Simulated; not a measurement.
# AlTl: a trial structure relaxed, part 2 of 2

Aim: relax a trial structure of AlTl and see where it ends.

DFT PBE, scalar-relativistic, plane waves, PAW.

### Step 4. Relaxation on the finer mesh

The end of the coarse run is made exact in the group found at a tolerance of 0.06 Å and reduced to its primitive cell.

input.yaml reads:

```yaml
crystal:
  lattice:
    - [0.0, 3.2118561396, 3.2118561396]
    - [3.2118561396, 0.0, 3.2118561396]
    - [3.2118561396, 3.2118561396, 0.0]
  atoms:
    - { symbol: Al, position: [0.0, 0.0, 0.0] }
    - { symbol: Tl, position: [0.75, 0.75, 0.75] }
basis:
  ecutwfc: 420
kpoints:
  mp_grid: { grid: [16, 16, 16] }
hamiltonian:
  xc: pbe
scf:
  occupations: { method: gaussian, width: 0.1 }
output:
  forces: true
  stress: true
  eigenvalues: true
  write_density: true
  write_potential: true
  elf: true
  volumetric_format: npy
relax:
  adjacent_minimum: "off"
  f_tol: 0.01
  max_steps: 80
  cell: { stress_tol: 0.05 }
```

Command:

```console
$ dft run input.yaml --threads 1 --pin off --max-ram 2048MiB --backend cpu --events-out ev --progress --plain --runs-dir out
```

Log:

```text
Warning: RAYON_NUM_THREADS=1 ignored (pool sized by the plan → 1); use --threads N
Engine: dft, aarch64-unknown-linux-gnu
Pseudopotentials: kind: paw
Pseudopotential: Al, paw, valence charge 3, recommended cutoff 420 eV (normal), Al.paw
Pseudopotential: Tl, paw, valence charge 13, recommended cutoff 420 eV (normal), Tl.paw
Functional definition: PBE
  parameter kappa = 0.804
  parameter beta = 0.06672455060314922
  exchange = pbe_x(kappa = kappa, mu = beta*pi^2/3)
  correlation = pbe_c(beta = beta)
Crystal: 2 atoms, lattice volume = 66.267 Å³
Basis set: ecut = 420 eV, 1291 PW (Γ), exchange–correlation on 64×64×64 points (8 copies of the dense FFT grid, shifted against one another)
Bands: 12, of which v1, the nominal top of the filled ones, is band 8 counted from 1 (7 counted from 0)
Symmetry: 24 space group operations
Space group: F-43m (ITA 216), of the structure as read, at distance tolerance 4.0e-5 Å
k-points: 145 of 4096 (time reversal used)
Non-local potential: Al, projectors of the file, l = 0: 2, l = 1: 2, l = 2: 1
Non-local potential: Tl, projectors of the file, l = 0: 2, l = 1: 2, l = 2: 2, l = 3: 1
PAW form: soft (Blöchl's): semilocal exchange-correlation on the pseudo side does not see the compensation charge
PAW one-centre angular grid: Al, 110 points (default); XC on 64 Gauss nodes
PAW one-centre angular grid: Tl, 590 points (default); XC on 64 Gauss nodes
Initial density: superposition of atomic densities (neutral atoms: chi_scale 0, normalization atom), corrected by the library's trained network
Initial wavefunctions: pseudopotential atomic-orbital guess
Functional: x = pbe(κ = 0.804, μ = 0.2195149727645171), c = pbe(β = 0.06672455060314922)
SCF iter   1: F=—  HF=-11980.411429 eV  |F-HF|=—  |Δ(HF+E_count)|=         —  Δρ=1.09e-3  dr2=1.32e-3  ethr=1.77e-3  ⟨swp⟩=5.6  Hψ=11235  notcnv=0
preconditioner: auto → Kerker (q_TF=auto, 2.153 Å⁻¹)  [metal: Δε(μ)=0.010 eV  Ē_g=12.194 eV  σ=0.100 eV  W_gap=0.05  n_scr=14 (ndim 8)  ℏωp=18.2 eV  f_vac=0.002  D(μ)=1.66/eV (n_scr^D=14)]
SCF iter   2: F=—  HF=-11980.410695 eV  |F-HF|=—  |Δ(HF+E_count)|=   7.34e-4  Δρ=6.62e-4  dr2=5.65e-4  ethr=8.24e-6  ⟨swp⟩=2.4  Hψ=3705  notcnv=0
SCF iter   3: F=—  HF=-11980.411143 eV  |F-HF|=—  |Δ(HF+E_count)|=   4.48e-4  Δρ=2.67e-4  dr2=1.20e-4  ethr=3.53e-6  ⟨swp⟩=2.0  Hψ=2059  notcnv=0
SCF iter   4: F=—  HF=-11980.411224 eV  |F-HF|=—  |Δ(HF+E_count)|=   8.11e-5  Δρ=1.01e-4  dr2=1.04e-5  ethr=7.48e-7  ⟨swp⟩=2.0  Hψ=2126  notcnv=0
SCF iter   5: F=—  HF=-11980.411245 eV  |F-HF|=—  |Δ(HF+E_count)|=   2.07e-5  Δρ=1.45e-5  dr2=2.18e-7  ethr=6.51e-8  ⟨swp⟩=2.0  Hψ=2126  notcnv=0
SCF iter   6: F=-11980.411245 eV  HF=-11980.411245 eV  |F-HF|=1.77e-8  |Δ(HF+E_count)|=   7.09e-8  Δρ=5.59e-6  dr2=2.98e-8  ethr=6.25e-10  ⟨swp⟩=9.3  Hψ=12257  notcnv=0
SCF 1 converged in 6 iterations: F = -11980.411245 eV  dr2 = 2.98e-8
relax step   1: F+E_penalty+E_count = -11980.41124498 eV  Δ(F+E_penalty+E_count) = +0.000e0 eV  max|allowed force component| = 1.850e-16 eV/Å  Δτ_max = 0.0000 Å  P = -0.253 GPa  Ω = 66.267 Å³  (6 SCF iters, dr2 threshold 1.00e-7 eV, accepted)
Crystal: 2 atoms, lattice volume = 65.678 Å³
Basis set: ecut = 420 eV, 1243 PW (Γ), exchange–correlation on 64×64×64 points (8 copies of the dense FFT grid, shifted against one another)
Initial density: handed on by an earlier stage of this run
Initial wavefunctions: those handed on with the density
iter 1 solved again at ethr=3.55e-7 eV; its pass at ethr=3.10e-3 eV (dr2=5.68e-5 eV) is discarded
SCF iter   1: F=—  HF=-11980.411929 eV  |F-HF|=—  |Δ(HF+E_count)|=         —  Δρ=2.81e-4  dr2=7.07e-5  ethr=3.55e-7  ⟨swp⟩=2.0  Hψ=11974  notcnv=0
preconditioner: auto → Kerker (q_TF=auto, 2.156 Å⁻¹)  [metal: Δε(μ)=0.005 eV  Ē_g=12.202 eV  σ=0.100 eV  W_gap=0.03  n_scr=14 (ndim 8)  ℏωp=18.3 eV  f_vac=0.000  D(μ)=1.65/eV (n_scr^D=14)]
SCF iter   2: F=—  HF=-11980.411921 eV  |F-HF|=—  |Δ(HF+E_count)|=   7.20e-6  Δρ=1.51e-4  dr2=1.68e-5  ethr=3.55e-7  ⟨swp⟩=2.0  Hψ=2885  notcnv=0
SCF iter   3: F=—  HF=-11980.411918 eV  |F-HF|=—  |Δ(HF+E_count)|=   2.93e-6  Δρ=3.78e-5  dr2=7.34e-7  ethr=1.05e-7  ⟨swp⟩=2.9  Hψ=2898  notcnv=0
SCF iter   4: F=-11980.411919 eV  HF=-11980.411919 eV  |F-HF|=3.99e-8  |Δ(HF+E_count)|=   2.94e-7  Δρ=5.59e-6  dr2=3.55e-8  ethr=1.00e-9  ⟨swp⟩=9.1  Hψ=12628  notcnv=0
SCF 2 converged in 4 iterations: F = -11980.411919 eV  dr2 = 3.55e-8
relax step   2: F+E_penalty+E_count = -11980.41191879 eV  Δ(F+E_penalty+E_count) = -6.738e-4 eV  max|allowed force component| = 1.619e-16 eV/Å  Δτ_max = 0.0000 Å  P = -0.045 GPa  Ω = 65.678 Å³  energy of the carried Pulay correction = +1.231e-4 eV  (4 SCF iters, dr2 threshold 1.60e-7 eV, accepted)
Initial wavefunctions: pseudopotential atomic-orbital guess (no wavefunctions were taken with the density)
iter 1 solved again at ethr=1.21e-7 eV; its pass at ethr=3.10e-3 eV (dr2=1.94e-5 eV) is discarded
SCF iter   1: F=—  HF=-11980.411781 eV  |F-HF|=—  |Δ(HF+E_count)|=         —  Δρ=1.25e-5  dr2=5.21e-8  ethr=1.21e-7  ⟨swp⟩=3.0  Hψ=16076  notcnv=0
preconditioner: auto → Kerker (q_TF=auto, 2.156 Å⁻¹)  [metal: Δε(μ)=0.005 eV  Ē_g=12.210 eV  σ=0.100 eV  W_gap=0.03  n_scr=14 (ndim 8)  ℏωp=18.3 eV  f_vac=0.000  D(μ)=1.66/eV (n_scr^D=14)]
SCF iter   2: F=—  HF=-11980.411793 eV  |F-HF|=—  |Δ(HF+E_count)|=   1.18e-5  Δρ=7.00e-6  dr2=2.43e-8  ethr=3.26e-10  ⟨swp⟩=2.9  Hψ=3001  notcnv=0
SCF iter   3: F=—  HF=-11980.411793 eV  |F-HF|=—  |Δ(HF+E_count)|=   3.66e-8  Δρ=1.75e-6  dr2=4.78e-9  ethr=1.52e-10  ⟨swp⟩=2.0  Hψ=2167  notcnv=0
SCF iter   4: F=—  HF=-11980.411793 eV  |F-HF|=—  |Δ(HF+E_count)|=   5.09e-9  Δρ=6.60e-7  dr2=4.44e-10  ethr=2.99e-11  ⟨swp⟩=2.0  Hψ=2156  notcnv=0
SCF iter   5: F=-11980.411793 eV  HF=-11980.411793 eV  |F-HF|=2.18e-11  |Δ(HF+E_count)|=  3.71e-10  Δρ=1.22e-7  dr2=1.28e-11  ethr=1.00e-12  ⟨swp⟩=4.3  Hψ=8018  notcnv=0
SCF 3 converged in 5 iterations: F = -11980.411793 eV  dr2 = 1.28e-11
relax step   3: F+E_penalty+E_count = -11980.41179285 eV  Δ(F+E_penalty+E_count) = +1.259e-4 eV  max|allowed force component| = 1.388e-16 eV/Å  Δτ_max = 0.0000 Å  P = -0.046 GPa  Ω = 65.678 Å³  stress off target by 4.61e-2 GPa  SCF on the basis re-selected at this cell (its energy is not comparable with the rows above)  (5 SCF iters)
basis re-selected at this cell: Δ(F+E_penalty+E_count) = +1.259e-4 eV, ΔP = -0.001 GPa vs the last step (what re-selecting the basis moved, of the pressure what is left beyond the Pulay correction that the steps carried, after the strain that the cell walked since its last selection, with what the two solves' SCF thresholds leave and, on support functions, any second-order correction that the steps lacked; it is no measure of the basis error at this ecutwfc). This SCF's stress stands 4.61e-2 GPa from its target on what of the cell is left free (relax.cell.stress_tol is 5.00e-2 GPa) and its largest allowed force component is 1.39e-16 eV/Å (relax.f_tol is 1.00e-2 eV/Å): within both
SCF converged after 5 iterations
Free energy (F): -11980.411793 eV
Harris-Foulkes:  -11980.411793 eV  (|F-HF|=2.18e-11)
Internal energy: -11980.403517 eV  (E = F + TS)
E sigma→0 (E₀):  -11980.407655 eV
Entropy (-TS):   -0.008276 eV (-4.138 meV/atom)
Fermi energy:    5.024936 eV
--- Per-component energies (eV) ---
  E_band       = -55.301384
  E_kinetic    = 353.390832
  E_local      = -1256.296418  (includes V_loc(G=0)·N_el)
  E_nonlocal   = 327.494917
  E_hartree    = 482.906637
  E_xc         = -267.703769
  E_vxc        = -167.630521  (∫ρ·V_xc dr)
  E_paw        = -10632.446464  (= ΣΔE_a)
  E_vpaw       = -278.073447  (= ΣTr[D̂ρ^β])
  E_aug_tail   = 0.000032  (compensation charges beyond the density's cutoff)
  E_ewald      = -987.749284
  E_smearing   = -0.008276  (= −TS)
  E_closure    = -0.000000  (closes the sum)
  Σ components = -11980.411793   (vs F -11980.411793, Δ=0.00e0)
--- Forces (eV/Å), atoms counted from 1 ---
  atom   1  Al    -0.00000000     0.00000000     0.00000000
  atom   2  Tl     0.00000000     0.00000000    -0.00000000
  max |Σ_I F_I| component: 3.70e-17 eV/Å
--- Stress (GPa, compression-positive) ---
       -0.046059       0.000000       0.000000
        0.000000      -0.046059      -0.000000
        0.000000      -0.000000      -0.046059
  P = ⅓ Tr σ = -0.0461 GPa (-0.461 kbar)
--- Band table (eV; the first three rows and the last of 145) ---
  k-point 0: bands = ["-6.4341", "-6.4341", "-6.4341", "-6.2935", "-6.2935", "-3.6450", "7.3211", "7.4670", "7.4670", "7.4670", "9.0660", "9.0660"]
  k-point 1: bands = ["-6.4352", "-6.4324", "-6.4324", "-6.2936", "-6.2936", "-3.6053", "6.4345", "7.3643", "7.3643", "7.9798", "9.1886", "9.1886"]
  k-point 2: bands = ["-6.4382", "-6.4276", "-6.4276", "-6.2935", "-6.2935", "-3.4871", "5.3916", "7.1305", "7.1305", "8.0048", "9.4679", "9.4679"]
  k-point 144: bands = ["-6.4724", "-6.3885", "-6.3461", "-6.3171", "-6.2776", "-1.1031", "0.9367", "3.7339", "3.9497", "10.0251", "10.5810", "10.6007"]
--- Relaxed structure (2 steps of the walk, 2 accepted, 1 SCFs on fresh bases) ---
  F+E_penalty+E_count = -11980.41179285 eV   max|allowed force component| = 1.388e-16 eV/Å   (the final SCF, on the basis selected at the relaxed cell)
  cell:  # Å, volume = 65.6784 Å³
    - [-2.5476860164477963e-35, 3.2023160252296594, 3.2023160252296594]
    - [3.2023160252296594, -1.1209818472370297e-33, 3.2023160252296594]
    - [3.2023160252296594, 3.2023160252296594, -5.859677837829927e-34]
  atoms:
    - { symbol: Al, position: [5.396683022560218e-34, -4.697113001117226e-34, -5.696498746035787e-34] }
    - { symbol: Tl, position: [0.7500000000000001, 0.7500000000000001, 0.7500000000000001] }
```

Wall time 30 s (1 thread of Arm Neoverse V2, shared host); peak memory 0.45 GiB.

Step by step:

```csv
step,energy from step 1 (eV/cell),largest force component (eV/Å),pressure (GPa),volume (Å³)
1,0.0000,0.0000,-0.25,66.27
2,-0.0007,0.0000,-0.05,65.68
3,-0.0005,0.0000,-0.05,65.68
```

Step 1 is the start. Step 3 repeats the geometry before it on a plane-wave basis chosen anew for that cell, so its energy need not be comparable with the rows above.

Lengths and angles in the start's conventional setting:

|  | before | after | change |
| --- | --- | --- | --- |
| a (Å) | 6.424 | 6.405 | -0.3 % |
| b (Å) | 6.424 | 6.405 | -0.3 % |
| c (Å) | 6.424 | 6.405 | -0.3 % |
| volume (Å³/atom) | 33.13 | 32.84 | -0.9 % |
| shortest distance (Å) | 2.782 | 2.773 | -0.3 % |
| space group (0.01 Å) | F-43m | F-43m | same |

The run keeps the 24 symmetry operations of the start, so it could not have lowered the symmetry.

Axes a, b and c in the maps are those of this run's conventional cell (a, b, c = 6.405, 6.405, 6.405 Å).

Density in a lattice plane of the grid's cell (edges 6.40 and 6.40 Å, at 0.000 of the third edge), which holds Al.

Values in e/Å³, 12 rows by 12 columns:
```
0.12 0.17 0.16 0.08 0.04 0.02 0.02 0.02 0.04 0.08 0.16 0.17
0.17 0.16 0.12 0.09 0.06 0.04 0.03 0.04 0.06 0.09 0.12 0.16
0.08 0.08 0.09 0.10 0.09 0.08 0.08 0.08 0.09 0.10 0.09 0.08
0.03 0.04 0.06 0.09 0.12 0.16 0.17 0.16 0.12 0.09 0.06 0.04
0.02 0.02 0.04 0.08 0.16 0.17 0.12 0.17 0.16 0.08 0.04 0.02
0.01 0.02 0.03 0.08 0.17 0.12 0.07 0.12 0.17 0.08 0.03 0.02
0.02 0.02 0.04 0.08 0.16 0.17 0.12 0.17 0.16 0.08 0.04 0.02
0.03 0.04 0.06 0.09 0.12 0.16 0.17 0.16 0.12 0.09 0.06 0.04
0.08 0.08 0.09 0.10 0.09 0.08 0.08 0.08 0.09 0.10 0.09 0.08
0.17 0.16 0.12 0.09 0.06 0.04 0.03 0.04 0.06 0.09 0.12 0.16
0.12 0.17 0.16 0.08 0.04 0.02 0.02 0.02 0.04 0.08 0.16 0.17
0.07 0.12 0.17 0.08 0.03 0.02 0.01 0.02 0.03 0.08 0.17 0.12
```
Columns run along the first of these edges and rows up along the second, over one cell in 12 and 12 even steps from the bottom left corner. Atoms in the plane (fractional): Al at (0.00, 0.00), Al at (0.50, 0.50).

ELF in the same plane.

Values, 12 rows by 12 columns:
```
0.16 0.53 0.66 0.35 0.15 0.06 0.04 0.06 0.15 0.35 0.66 0.53
0.66 0.66 0.47 0.29 0.21 0.15 0.12 0.15 0.21 0.29 0.47 0.66
0.38 0.35 0.29 0.28 0.29 0.35 0.38 0.35 0.29 0.28 0.29 0.35
0.12 0.15 0.21 0.29 0.47 0.66 0.66 0.66 0.48 0.29 0.21 0.15
0.04 0.06 0.15 0.35 0.66 0.53 0.17 0.52 0.66 0.35 0.15 0.06
0.03 0.04 0.12 0.38 0.66 0.16 0.64 0.17 0.66 0.38 0.12 0.04
0.04 0.06 0.15 0.35 0.66 0.53 0.16 0.53 0.66 0.35 0.15 0.06
0.12 0.15 0.21 0.29 0.47 0.66 0.66 0.66 0.47 0.29 0.21 0.15
0.38 0.35 0.29 0.28 0.29 0.35 0.38 0.35 0.29 0.28 0.29 0.35
0.66 0.66 0.48 0.29 0.21 0.15 0.12 0.15 0.21 0.29 0.47 0.66
0.17 0.52 0.66 0.35 0.15 0.06 0.04 0.06 0.15 0.35 0.66 0.53
0.64 0.17 0.66 0.38 0.12 0.04 0.03 0.04 0.12 0.38 0.66 0.16
```
Columns run along the first of these edges and rows up along the second, over one cell in 12 and 12 even steps from the bottom left corner. Atoms in the plane (fractional): Al at (0.00, 0.00), Al at (0.50, 0.50).

Both are smooth fields of the valence electrons: close to the nuclei they are not physical.

Maxima of ELF outside the ion cores: 0.82 on the Al–Tl line, 0.9 Å from Al.

### Step 5. What came out

The summary covers parts 1 to 2. Changes of volume or cell count from the first structure of part 1.

| quantity | value |
| --- | --- |
| symmetry at the end (tolerance 0.05 Å) | space group F-43m (No. 216) |
| conventional cell | a = 6.405 Å, b = 6.405 Å, c = 6.405 Å, α = 90.00°, β = 90.00°, γ = 90.00° |
| volume | 32.84 Å³/atom |
| energy over the elements | +0.62 eV/atom |
| gap on the mesh | none (metal) |

What this shows: The space group F-43m (No. 216) is kept, and the volume per atom grows by 13.5 % from the first guess. With a positive formation energy it can't be a ground state. No finished test with a distortion of lower symmetry is shown, so the end may be a saddle point. The runs treat Tl without spin-orbit coupling.
